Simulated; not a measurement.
# CuP: one candidate of a structure search, part 2 of 2

Where does this trial cell of CuP go when cell and atoms are let free?

DFT PBE, scalar-relativistic, plane waves, PAW. Earlier steps stand in the parts before.

## Step 4: Relaxation on the finer mesh

The end of the coarse run is made exact in the group found at a tolerance of 0.06 Å and reduced to its primitive cell.

Input file input.yaml:

```yaml
crystal:
  lattice:
    - [2.5554749769, 0.0, 0.0]
    - [0.0, 2.5554749769, 0.0]
    - [0.0, 0.0, 9.6695863347]
  atoms:
    - { symbol: Cu, position: [0.0, 0.5, 0.8995201306] }
    - { symbol: Cu, position: [0.5, 0.0, 0.1004798694] }
    - { symbol: P, position: [0.0, 0.5, 0.2882124423] }
    - { symbol: P, position: [0.5, 0.0, 0.7117875577] }
basis:
  ecutwfc: 420
kpoints:
  mp_grid: { grid: [18, 18, 6] }
hamiltonian:
  xc: pbe
scf:
  occupations: { method: gaussian, width: 0.1 }
output:
  forces: true
  stress: true
  eigenvalues: true
  write_density: true
  write_potential: true
  elf: true
  volumetric_format: npy
relax:
  adjacent_minimum: "off"
  f_tol: 0.01
  max_steps: 80
  cell: { stress_tol: 0.05 }
```

Launch:

```console
> dft run input.yaml --threads 1 --pin off --max-ram 2048MiB --backend cpu --events-out ev --progress --plain --runs-dir out
```

Output:

```text
Warning: RAYON_NUM_THREADS=1 ignored (pool sized by the plan → 1); use --threads N
Engine: dft, aarch64-unknown-linux-gnu
Pseudopotentials: kind: paw
Pseudopotential: Cu, paw, valence charge 19, recommended cutoff 420 eV (normal), Cu.paw
Pseudopotential: P, paw, valence charge 5, recommended cutoff 420 eV (normal), P.paw
Functional definition: PBE
  parameter kappa = 0.804
  parameter beta = 0.06672455060314922
  exchange = pbe_x(kappa = kappa, mu = beta*pi^2/3)
  correlation = pbe_c(beta = beta)
Crystal: 4 atoms, lattice volume = 63.147 Å³
Basis set: ecut = 420 eV, 1237 PW (Γ), exchange–correlation on 36×36×144 points (8 copies of the dense FFT grid, shifted against one another)
Bands: 29, of which v1, the nominal top of the filled ones, is band 24 counted from 1 (23 counted from 0)
Symmetry: 16 space group operations
Space group: P4/nmm (ITA 129), of the structure as read, at distance tolerance 4.0e-5 Å
k-points: 220 of 1944
Non-local potential: Cu, projectors of the file, l = 0: 3, l = 1: 2, l = 2: 3, l = 3: 1
Non-local potential: P, projectors of the file, l = 0: 2, l = 1: 2, l = 2: 2
PAW form: soft (Blöchl's): semilocal exchange-correlation on the pseudo side does not see the compensation charge
PAW one-centre angular grid: Cu, 590 points (default); XC on 64 Gauss nodes
PAW one-centre angular grid: P, 110 points (default); XC on 64 Gauss nodes
Initial density: superposition of atomic densities (neutral atoms: chi_scale 0, normalization atom), corrected by the library's trained network
Initial wavefunctions: pseudopotential atomic-orbital guess
Functional: x = pbe(κ = 0.804, μ = 0.2195149727645171), c = pbe(β = 0.06672455060314922)
SCF iter   1: F=—  HF=-14760.911173 eV  |F-HF|=—  |Δ(HF+E_count)|=         —  Δρ=3.53e-3  dr2=1.41e-2  ethr=1.77e-3  ⟨swp⟩=6.4  Hψ=29177  notcnv=0
preconditioner: auto → LDOS  [metal: Δε(μ)=0.004 eV  Ē_g=7.804 eV  σ=0.100 eV  W_gap=0.02  n_scr=20 (ndim 8)  ℏωp=26.4 eV  f_vac=0.121  D(μ)=1.79/eV (n_scr^D=6)  β→1.0]
SCF iter   2: F=—  HF=-14760.915372 eV  |F-HF|=—  |Δ(HF+E_count)|=   4.20e-3  Δρ=5.40e-3  dr2=2.48e-2  ethr=2.93e-5  ⟨swp⟩=2.1  Hψ=13104  notcnv=0  defer=132
SCF iter   3: F=—  HF=-14760.911382 eV  |F-HF|=—  |Δ(HF+E_count)|=   3.99e-3  Δρ=4.27e-3  dr2=6.48e-3  ethr=2.93e-5  ⟨swp⟩=2.7  Hψ=12695  notcnv=0  defer=132
SCF iter   4: F=—  HF=-14760.909705 eV  |F-HF|=—  |Δ(HF+E_count)|=   1.68e-3  Δρ=4.57e-4  dr2=2.64e-4  ethr=1.35e-5  ⟨swp⟩=2.0  Hψ=8972  notcnv=0  defer=132
SCF iter   5: F=—  HF=-14760.909660 eV  |F-HF|=—  |Δ(HF+E_count)|=   4.53e-5  Δρ=1.60e-4  dr2=1.44e-5  ethr=5.50e-7  ⟨swp⟩=2.0  Hψ=9388  notcnv=0  defer=132
SCF iter   6: F=—  HF=-14760.909644 eV  |F-HF|=—  |Δ(HF+E_count)|=   1.59e-5  Δρ=1.84e-5  dr2=4.10e-7  ethr=3.00e-8  ⟨swp⟩=2.0  Hψ=9419  notcnv=0  defer=110
SCF iter   7: F=-14760.909644 eV  HF=-14760.909644 eV  |F-HF|=1.70e-8  |Δ(HF+E_count)|=   6.47e-8  Δρ=4.49e-6  dr2=2.89e-8  ethr=2.08e-10  ⟨swp⟩=13.0  Hψ=50046  notcnv=0
SCF 1 converged in 7 iterations: F = -14760.909644 eV  dr2 = 2.89e-8
relax step   1: F+E_penalty+E_count = -14760.90964428 eV  Δ(F+E_penalty+E_count) = +0.000e0 eV  max|allowed force component| = 5.077e-2 eV/Å  Δτ_max = 0.0000 Å  P = -1.430 GPa  Ω = 63.147 Å³  (7 SCF iters, dr2 threshold 1.00e-7 eV, accepted)
Crystal: 4 atoms, lattice volume = 62.189 Å³
Basis set: ecut = 420 eV, 1213 PW (Γ), exchange–correlation on 36×36×144 points (8 copies of the dense FFT grid, shifted against one another)
Initial density: handed on by an earlier stage of this run
Initial wavefunctions: those handed on with the density
iter 1 solved again at ethr=7.85e-6 eV; its pass at ethr=3.10e-3 eV (dr2=3.77e-3 eV) is discarded
SCF iter   1: F=—  HF=-14760.915472 eV  |F-HF|=—  |Δ(HF+E_count)|=         —  Δρ=2.84e-3  dr2=3.77e-3  ethr=7.85e-6  ⟨swp⟩=1.5  Hψ=33715  notcnv=0
preconditioner: auto → LDOS  [metal: Δε(μ)=0.012 eV  Ē_g=7.846 eV  σ=0.100 eV  W_gap=0.07  n_scr=18 (ndim 8)  ℏωp=26.6 eV  f_vac=0.114  D(μ)=1.78/eV (n_scr^D=6)  β→1.0]
SCF iter   2: F=—  HF=-14760.918939 eV  |F-HF|=—  |Δ(HF+E_count)|=   3.47e-3  Δρ=6.01e-3  dr2=1.67e-2  ethr=7.85e-6  ⟨swp⟩=2.1  Hψ=12056  notcnv=0  recentre
SCF iter   3: F=—  HF=-14760.914713 eV  |F-HF|=—  |Δ(HF+E_count)|=   4.23e-3  Δρ=1.21e-3  dr2=6.81e-4  ethr=7.85e-6  ⟨swp⟩=2.0  Hψ=11744  notcnv=0
SCF iter   4: F=—  HF=-14760.914607 eV  |F-HF|=—  |Δ(HF+E_count)|=   1.06e-4  Δρ=2.63e-4  dr2=6.49e-5  ethr=1.42e-6  ⟨swp⟩=2.3  Hψ=9116  notcnv=0
SCF iter   5: F=—  HF=-14760.914592 eV  |F-HF|=—  |Δ(HF+E_count)|=   1.56e-5  Δρ=6.27e-5  dr2=2.04e-6  ethr=1.35e-7  ⟨swp⟩=2.3  Hψ=9261  notcnv=0
SCF iter   6: F=—  HF=-14760.914592 eV  |F-HF|=—  |Δ(HF+E_count)|=   4.24e-8  Δρ=3.61e-5  dr2=1.27e-6  ethr=8.33e-10  ⟨swp⟩=12.1  Hψ=52992  notcnv=0
SCF iter   7: F=-14760.914592 eV  HF=-14760.914592 eV  |F-HF|=7.21e-8  |Δ(HF+E_count)|=   1.41e-7  Δρ=9.71e-6  dr2=8.99e-8  ethr=8.33e-10  ⟨swp⟩=7.8  Hψ=44418  notcnv=0
SCF 2 converged in 7 iterations: F = -14760.914592 eV  dr2 = 8.99e-8
relax step   2: F+E_penalty+E_count = -14760.91459150 eV  Δ(F+E_penalty+E_count) = -4.947e-3 eV  max|allowed force component| = 2.197e-2 eV/Å  Δτ_max = 0.0203 Å  P = -0.647 GPa  Ω = 62.189 Å³  energy of the carried Pulay correction = +3.701e-4 eV  (7 SCF iters, dr2 threshold 4.00e-7 eV, accepted)
Crystal: 4 atoms, lattice volume = 59.841 Å³
Basis set: ecut = 420 eV, 1175 PW (Γ), exchange–correlation on 36×36×144 points (8 copies of the dense FFT grid, shifted against one another)
iter 1 solved again at ethr=4.90e-5 eV; its pass at ethr=3.10e-3 eV (dr2=2.35e-2 eV) is discarded
SCF iter   1: F=—  HF=-14760.925591 eV  |F-HF|=—  |Δ(HF+E_count)|=         —  Δρ=7.36e-3  dr2=2.37e-2  ethr=4.90e-5  ⟨swp⟩=1.8  Hψ=33492  notcnv=0
preconditioner: auto → LDOS  [metal: Δε(μ)=0.039 eV  Ē_g=7.923 eV  σ=0.100 eV  W_gap=0.22  n_scr=18 (ndim 8)  ℏωp=27.2 eV  f_vac=0.085  D(μ)=1.57/eV (n_scr^D=6)  β→1.0]
SCF iter   2: F=—  HF=-14760.947420 eV  |F-HF|=—  |Δ(HF+E_count)|=   2.18e-2  Δρ=1.52e-2  dr2=1.06e-1  ethr=4.90e-5  ⟨swp⟩=2.1  Hψ=12822  notcnv=0  recentre
SCF iter   3: F=—  HF=-14760.920713 eV  |F-HF|=—  |Δ(HF+E_count)|=   2.67e-2  Δρ=3.58e-3  dr2=5.01e-3  ethr=4.90e-5  ⟨swp⟩=2.0  Hψ=13751  notcnv=0  defer=72
SCF iter   4: F=—  HF=-14760.919771 eV  |F-HF|=—  |Δ(HF+E_count)|=   9.43e-4  Δρ=5.24e-4  dr2=2.05e-4  ethr=1.04e-5  ⟨swp⟩=2.1  Hψ=8808  notcnv=0  defer=72
SCF iter   5: F=—  HF=-14760.919775 eV  |F-HF|=—  |Δ(HF+E_count)|=   4.68e-6  Δρ=1.93e-4  dr2=2.00e-5  ethr=4.27e-7  ⟨swp⟩=2.0  Hψ=9260  notcnv=0  defer=72
SCF iter   6: F=—  HF=-14760.919776 eV  |F-HF|=—  |Δ(HF+E_count)|=   6.46e-7  Δρ=1.12e-4  dr2=1.10e-5  ethr=4.16e-8  ⟨swp⟩=2.3  Hψ=9482  notcnv=0  defer=72
SCF iter   7: F=—  HF=-14760.919775 eV  |F-HF|=—  |Δ(HF+E_count)|=   1.45e-6  Δρ=2.94e-5  dr2=5.33e-7  ethr=2.29e-8  ⟨swp⟩=2.1  Hψ=8349  notcnv=0  defer=72
SCF iter   8: F=-14760.919775 eV  HF=-14760.919775 eV  |F-HF|=9.75e-10  |Δ(HF+E_count)|=   1.15e-8  Δρ=2.85e-6  dr2=4.57e-9  ethr=8.33e-10  ⟨swp⟩=11.7  Hψ=47618  notcnv=0
SCF 3 converged in 8 iterations: F = -14760.919775 eV  dr2 = 4.57e-9
relax step   3: F+E_penalty+E_count = -14760.91977464 eV  Δ(F+E_penalty+E_count) = -5.183e-3 eV  max|allowed force component| = 6.653e-2 eV/Å  Δτ_max = 0.0777 Å  P = +0.628 GPa  Ω = 59.841 Å³  energy of the carried Pulay correction = +1.303e-3 eV  (8 SCF iters, dr2 threshold 4.00e-7 eV, accepted)
[... 12 lines left out ...]
relax step   4: F+E_penalty+E_count = -14760.92170651 eV  Δ(F+E_penalty+E_count) = -1.932e-3 eV  max|allowed force component| = 6.093e-2 eV/Å  Δτ_max = 0.0469 Å  P = +0.743 GPa  Ω = 58.881 Å³  energy of the carried Pulay correction = +1.694e-3 eV  (7 SCF iters, dr2 threshold 4.00e-7 eV, accepted)
[... 12 lines left out ...]
relax step   5: F+E_penalty+E_count = -14760.92322849 eV  Δ(F+E_penalty+E_count) = -1.522e-3 eV  max|allowed force component| = 1.247e-3 eV/Å  Δτ_max = 0.0292 Å  P = -0.075 GPa  Ω = 58.774 Å³  energy of the carried Pulay correction = +1.738e-3 eV  (6 SCF iters, dr2 threshold 4.00e-7 eV, accepted)
[... 11 lines left out ...]
relax step   6: F+E_penalty+E_count = -14760.92333472 eV  Δ(F+E_penalty+E_count) = -1.062e-4 eV  max|allowed force component| = 7.477e-4 eV/Å  Δτ_max = 0.0064 Å  P = -0.004 GPa  Ω = 58.619 Å³  energy of the carried Pulay correction = +1.802e-3 eV  (7 SCF iters, dr2 threshold 1.67e-8 eV, accepted)
Basis set: ecut = 420 eV, 1151 PW (Γ), exchange–correlation on 36×36×128 points (8 copies of the dense FFT grid, shifted against one another)
Initial wavefunctions: pseudopotential atomic-orbital guess (no wavefunctions were taken with the density)
iter 1 solved again at ethr=2.28e-7 eV; its pass at ethr=3.10e-3 eV (dr2=1.10e-4 eV) is discarded
SCF iter   1: F=—  HF=-14760.921471 eV  |F-HF|=—  |Δ(HF+E_count)|=         —  Δρ=1.44e-4  dr2=2.09e-6  ethr=2.28e-7  ⟨swp⟩=3.5  Hψ=44614  notcnv=0
preconditioner: auto → LDOS  [metal: Δε(μ)=0.008 eV  Ē_g=7.920 eV  σ=0.100 eV  W_gap=0.04  n_scr=18 (ndim 8)  ℏωp=27.4 eV  f_vac=0.052  D(μ)=1.42/eV (n_scr^D=6)  β→1.0]
SCF iter   2: F=—  HF=-14760.921493 eV  |F-HF|=—  |Δ(HF+E_count)|=   2.27e-5  Δρ=4.93e-4  dr2=1.21e-4  ethr=4.35e-9  ⟨swp⟩=3.1  Hψ=13526  notcnv=0
SCF iter   3: F=—  HF=-14760.921478 eV  |F-HF|=—  |Δ(HF+E_count)|=   1.57e-5  Δρ=1.42e-4  dr2=1.83e-5  ethr=4.35e-9  ⟨swp⟩=3.0  Hψ=13147  notcnv=0
SCF iter   4: F=—  HF=-14760.921478 eV  |F-HF|=—  |Δ(HF+E_count)|=   1.36e-7  Δρ=2.18e-4  dr2=1.60e-5  ethr=4.35e-9  ⟨swp⟩=2.9  Hψ=12220  notcnv=0
SCF iter   5: F=—  HF=-14760.921474 eV  |F-HF|=—  |Δ(HF+E_count)|=   3.80e-6  Δρ=4.79e-5  dr2=8.93e-7  ethr=4.35e-9  ⟨swp⟩=2.0  Hψ=11664  notcnv=0
SCF iter   6: F=—  HF=-14760.921474 eV  |F-HF|=—  |Δ(HF+E_count)|=   1.75e-7  Δρ=5.34e-6  dr2=1.14e-8  ethr=1.86e-9  ⟨swp⟩=2.0  Hψ=8719  notcnv=0
SCF iter   7: F=—  HF=-14760.921474 eV  |F-HF|=—  |Δ(HF+E_count)|=   1.35e-9  Δρ=8.71e-7  dr2=1.17e-10  ethr=2.38e-11  ⟨swp⟩=2.0  Hψ=9324  notcnv=0
SCF iter   8: F=-14760.921474 eV  HF=-14760.921474 eV  |F-HF|=1.82e-12  |Δ(HF+E_count)|=  2.56e-10  Δρ=6.55e-8  dr2=1.47e-12  ethr=1.00e-12  ⟨swp⟩=6.3  Hψ=32373  notcnv=0
SCF 7 converged in 8 iterations: F = -14760.921474 eV  dr2 = 1.47e-12
relax step   7: F+E_penalty+E_count = -14760.92147370 eV  Δ(F+E_penalty+E_count) = +1.861e-3 eV  max|allowed force component| = 8.918e-4 eV/Å  Δτ_max = 0.0000 Å  P = +0.007 GPa  Ω = 58.619 Å³  stress off target by 1.11e-2 GPa  SCF on the basis re-selected at this cell (its energy is not comparable with the rows above)  (8 SCF iters)
basis re-selected at this cell: Δ(F+E_penalty+E_count) = +1.861e-3 eV, ΔP = +0.011 GPa vs the last step (what re-selecting the basis moved, of the pressure what is left beyond the Pulay correction that the steps carried, after the strain that the cell walked since its last selection, with what the two solves' SCF thresholds leave and, on support functions, any second-order correction that the steps lacked; it is no measure of the basis error at this ecutwfc). The dense FFT grid was sized anew with the basis: this SCF ran on 18×18×64 points, the steps before it on 18×18×72, so part of this shift can come from that change (see relax.cell in the input reference). This SCF's stress stands 1.11e-2 GPa from its target on what of the cell is left free (relax.cell.stress_tol is 5.00e-2 GPa) and its largest allowed force component is 8.92e-4 eV/Å (relax.f_tol is 1.00e-2 eV/Å): within both
SCF converged after 8 iterations
Free energy (F): -14760.921474 eV
Harris-Foulkes:  -14760.921474 eV  (|F-HF|=1.82e-12)
Internal energy: -14760.914392 eV  (E = F + TS)
E sigma→0 (E₀):  -14760.917933 eV
Entropy (-TS):   -0.007082 eV (-1.770 meV/atom)
Fermi energy:    11.930133 eV
--- Per-component energies (eV) ---
  E_band       = -866.338684
  E_kinetic    = 738.134748
  E_local      = -17312.397161  (includes V_loc(G=0)·N_el)
  E_nonlocal   = 849.696931
  E_hartree    = 8066.137919
  E_xc         = -301.312251
  E_vxc        = -351.840864  (∫ρ·V_xc dr)
  E_paw        = -4466.208860  (= ΣΔE_a)
  E_vpaw       = -922.208768  (= ΣTr[D̂ρ^β])
  E_aug_tail   = 0.000545  (compensation charges beyond the density's cutoff)
  E_ewald      = -2334.966262
  E_smearing   = -0.007082  (= −TS)
  E_closure    = 0.000000  (closes the sum)
  Σ components = -14760.921474   (vs F -14760.921474, Δ=0.00e0)
--- Forces (eV/Å), atoms counted from 1 ---
  atom   1  Cu    -0.00000000     0.00000000    -0.00086757
  atom   2  Cu    -0.00000000     0.00000000     0.00086757
  atom   3  P     -0.00000000     0.00000000     0.00089176
  atom   4  P      0.00000000     0.00000000    -0.00089176
  max |Σ_I F_I| component: 8.67e-19 eV/Å
--- Stress (GPa, compression-positive) ---
        0.011064       0.000000       0.000000
        0.000000       0.011064       0.000000
        0.000000       0.000000      -0.000774
  P = ⅓ Tr σ = 0.0071 GPa (0.071 kbar)
--- Band table (eV; the first three rows and the last of 220) ---
  k-point 0: bands = ["-101.1304", "-101.1246", "-58.5305", "-58.4920", "-58.4734", "-58.4734", "-58.4606", "-58.4606", "-2.6741", "-2.4034", "3.5267", "5.7368", "7.3730", "7.8927", "7.8939", "8.3794", "8.7788", "8.7788", "8.8545", "9.3806", "9.3806", "9.4731", "9.6575", "17.0217", "17.0472", "17.0472", "17.2576", "17.2576", "17.2955"]
  k-point 1: bands = ["-101.1304", "-101.1246", "-58.5305", "-58.4920", "-58.4734", "-58.4734", "-58.4606", "-58.4606", "-2.6591", "-2.4214", "3.5946", "5.5740", "7.3730", "7.8112", "7.8939", "8.5799", "8.7788", "8.7788", "8.9213", "9.3805", "9.3805", "9.4731", "9.6575", "15.9413", "17.0607", "17.0607", "17.2428", "17.2428", "18.5468"]
  k-point 2: bands = ["-101.1304", "-101.1246", "-58.5305", "-58.4920", "-58.4734", "-58.4734", "-58.4606", "-58.4606", "-2.6193", "-2.4674", "3.7591", "5.2450", "7.3730", "7.7423", "7.8939", "8.7151", "8.7789", "8.7789", "9.2201", "9.3804", "9.3804", "9.4731", "9.6575", "15.0539", "17.0979", "17.0979", "17.2031", "17.2031", "19.4446"]
  k-point 219: bands = ["-101.1172", "-101.1172", "-58.5330", "-58.5330", "-58.5135", "-58.5135", "-58.5001", "-58.5001", "5.3670", "5.3670", "6.6495", "6.6495", "6.8413", "6.8413", "8.0179", "8.0179", "8.8370", "8.8370", "9.1222", "9.1222", "9.9996", "9.9996", "10.0283", "10.0283", "13.8717", "13.8717", "14.3406", "14.3406", "15.1936"]
--- Relaxed structure (6 steps of the walk, 6 accepted, 1 SCFs on fresh bases) ---
  F+E_penalty+E_count = -14760.92147370 eV   max|allowed force component| = 8.918e-4 eV/Å   (the final SCF, on the basis selected at the relaxed cell)
  cell:  # Å, volume = 58.6191 Å³
    - [2.5357967165552537, 3.8622918389051e-35, 0.0]
    - [3.8622918389051e-35, 2.5357967165552537, 0.0]
    - [0.0, 0.0, 9.11612522239122]
  atoms:
    - { symbol: Cu, position: [-4.062636574534812e-35, 0.5, 0.8941082900720712] }
    - { symbol: Cu, position: [0.5, -1.3363823550460978e-51, 0.105891709927929] }
    - { symbol: P, position: [2.0607576827350492e-35, 0.5, 0.3068710078692951] }
    - { symbol: P, position: [0.5, -3.7682426198583766e-35, 0.6931289921307053] }
```

Run time: 3.6 min. Hardware: 1 thread of Arm Neoverse V1, shared host; peak memory 0.57 GiB.

Step by step:

```csv
step,energy from step 1 (eV/cell),largest force component (eV/Å),pressure (GPa),volume (Å³)
1,0.0000,0.0508,-1.43,63.15
2,-0.0049,0.0220,-0.65,62.19
3,-0.0101,0.0665,0.63,59.84
4,-0.0121,0.0609,0.74,58.88
5,-0.0136,0.0012,-0.08,58.77
6,-0.0137,0.0007,0.00,58.62
7,-0.0118,0.0009,0.01,58.62
```

Step 1 is the start. Step 7 repeats the geometry before it on a plane-wave basis chosen anew for that cell, so its energy need not be comparable with the rows above.

|  | before | after | change |
| --- | --- | --- | --- |
| a (Å) | 2.555 | 2.536 | -0.8 % |
| b (Å) | 2.555 | 2.536 | -0.8 % |
| c (Å) | 9.670 | 9.116 | -5.7 % |
| volume (Å³/atom) | 15.79 | 14.65 | -7.2 % |
| shortest distance (Å) | 2.555 | 2.536 | -0.8 % |
| space group (0.01 Å) | P4/nmm | P4/nmm | same |

Forces and stress were held to the start's 16 operations: a distortion of lower symmetry was not tested.

Density in a lattice plane of the grid's cell (edges 2.54 and 9.12 Å, at 0.500 of the third edge), which holds Cu and P.

Ten even steps from ' ' (0.03 e/Å³) to '@' (57.11 e/Å³):
```
..          
@@::      ::
::          
            
            
            
            
            
            
            
            
            
            
            
            
            
            
            
            
            
```
Columns run along the first of these edges and rows up along the second, over one cell in 6 and 20 even steps from the bottom left corner. Atoms in the plane (fractional): Cu at (1.00, 0.89), P at (0.00, 0.31).

ELF in the same plane.

Ten even steps from ' ' (0.02) to '@' (0.92):
```
--::..::..::
@@==..::..==
++::..::..::
....::--::..
..::==++==::
  ::++**++::
  ..==**==..
  ..--==--..
      ..    
            
%%**--..--**
@@@@##==##@@
::##%%**%%##
  ::%%**%%::
--**##++##**
##**==--==**
----::::::--
::::::::::::
::::::::::::
....::--::..
```
Columns run along the first of these edges and rows up along the second, over one cell in 6 and 20 even steps from the bottom left corner. Atoms in the plane (fractional): Cu at (1.00, 0.89), P at (0.00, 0.31).

Both are smooth fields of the valence electrons: close to the nuclei they are not physical.

Outside the cores ELF peaks at 0.92 beside P, off the lines to its neighbours, 1.0 Å from P; 0.75 in the shell around P, 0.8 Å from P.

## Step 5: Relaxation repeated from the relaxed cell

Input file input.yaml:

```yaml
crystal:
  lattice:
    - [2.5357967166, 0.0, 0.0]
    - [0.0, 2.5357967166, 0.0]
    - [0.0, 0.0, 9.1161252224]
  atoms:
    - { symbol: Cu, position: [0.0, 0.5, 0.8941082901] }
    - { symbol: Cu, position: [0.5, 0.0, 0.1058917099] }
    - { symbol: P, position: [0.0, 0.5, 0.3068710079] }
    - { symbol: P, position: [0.5, 0.0, 0.6931289921] }
basis:
  ecutwfc: 420
kpoints:
  mp_grid: { grid: [18, 18, 6] }
hamiltonian:
  xc: pbe
scf:
  occupations: { method: gaussian, width: 0.1 }
output:
  forces: true
  stress: true
  eigenvalues: true
relax:
  adjacent_minimum: "off"
  f_tol: 0.01
  max_steps: 80
  cell: { stress_tol: 0.05 }
```

Launch:

```console
> dft run input.yaml --threads 1 --pin off --max-ram 2048MiB --backend cpu --events-out ev --progress --plain --runs-dir out
```

Output, shortened:

```text
Warning: RAYON_NUM_THREADS=1 ignored (pool sized by the plan → 1); use --threads N
[...]
Pseudopotentials: kind: paw
Pseudopotential: Cu, paw, valence charge 19, recommended cutoff 420 eV (normal), Cu.paw
Pseudopotential: P, paw, valence charge 5, recommended cutoff 420 eV (normal), P.paw
Functional definition: PBE
[...]
Crystal: 4 atoms, lattice volume = 58.619 Å³
Basis set: ecut = 420 eV, 1151 PW (Γ), exchange–correlation on 36×36×128 points (8 copies of the dense FFT grid, shifted against one another)
Bands: 29, of which v1, the nominal top of the filled ones, is band 24 counted from 1 (23 counted from 0)
Symmetry: 16 space group operations
Space group: P4/nmm (ITA 129), of the structure as read, at distance tolerance 3.9e-5 Å
k-points: 220 of 1944
[...]
SCF iter   1: F=—  HF=-14760.924033 eV  |F-HF|=—  |Δ(HF+E_count)|=         —  Δρ=2.99e-3  dr2=2.13e-2  ethr=1.77e-3  ⟨swp⟩=6.2  Hψ=28447  notcnv=0
[...]
  atom   1  Cu    -0.00000000     0.00000000    -0.00086723
  atom   2  Cu    -0.00000000     0.00000000     0.00086723
  atom   3  P      0.00000000     0.00000000     0.00089177
  atom   4  P      0.00000000     0.00000000    -0.00089177
[...]
--- Stress (GPa, compression-positive) ---
        0.011065       0.000000       0.000000
        0.000000       0.011065       0.000000
        0.000000       0.000000      -0.000776
  P = ⅓ Tr σ = 0.0071 GPa (0.071 kbar)
--- Band table (eV; the first three rows and the last of 220) ---
[...]
--- Relaxed structure (1 steps of the walk, 1 accepted, 1 SCFs on fresh bases) ---
  F+E_penalty+E_count = -14760.92147370 eV   max|allowed force component| = 8.918e-4 eV/Å   (the final SCF, on the basis selected at the relaxed cell)
  cell:  # Å, volume = 58.6191 Å³
    - [2.5357967166, 0.0, 0.0]
    - [0.0, 2.5357967166, 0.0]
    - [0.0, 0.0, 9.1161252224]
  atoms:
    - { symbol: Cu, position: [0.0, 0.5, 0.8941082901] }
    - { symbol: Cu, position: [0.5, 0.0, 0.1058917099] }
    - { symbol: P, position: [0.0, 0.5, 0.3068710079] }
    - { symbol: P, position: [0.5, 0.0, 0.6931289921] }
```

Run time: 48 s. Hardware: 1 thread of Arm Neoverse V1, shared host; peak memory 0.54 GiB.

Relaxation path:

```csv
step,energy from step 1 (eV/cell),largest force component (eV/Å),pressure (GPa),volume (Å³)
1,0.0000,0.0009,0.01,58.62
2,0.0000,0.0009,0.01,58.62
```

Step 1 is the start. Step 2 repeats the geometry before it on a plane-wave basis chosen anew for that cell, so its energy need not be comparable with the rows above.

|  | before | after | change |
| --- | --- | --- | --- |
| a (Å) | 2.536 | 2.536 | 0.0 % |
| b (Å) | 2.536 | 2.536 | 0.0 % |
| c (Å) | 9.116 | 9.116 | 0.0 % |
| volume (Å³/atom) | 14.65 | 14.65 | 0.0 % |
| shortest distance (Å) | 2.536 | 2.536 | 0.0 % |
| space group (0.01 Å) | P4/nmm | P4/nmm | same |

The run keeps the 16 symmetry operations of the start, so it could not have lowered the symmetry.

## Step 6: Summary of results

This closing draws on all 2 parts. Changes of volume or cell count from the first structure of part 1.

```
                              quantity                                                                      value
symmetry at the end (tolerance 0.05 Å)                                               space group P4/nmm (No. 129)
                     conventional cell  a = 2.536 Å, b = 2.536 Å, c = 9.116 Å, α = 90.00°, β = 90.00°, γ = 90.00°
                                volume                                                              14.65 Å³/atom
     energy over the elements, black P                                                              +0.20 eV/atom
                       gap on the mesh                                                               none (metal)
```

The space group P4/nmm (No. 129) is kept, and the volume per atom shrinks by 16.3 % from the first guess. The formation energy is positive, so the separate elements lie lower. No finished test with a distortion of lower symmetry is shown, so the end may be a saddle point.
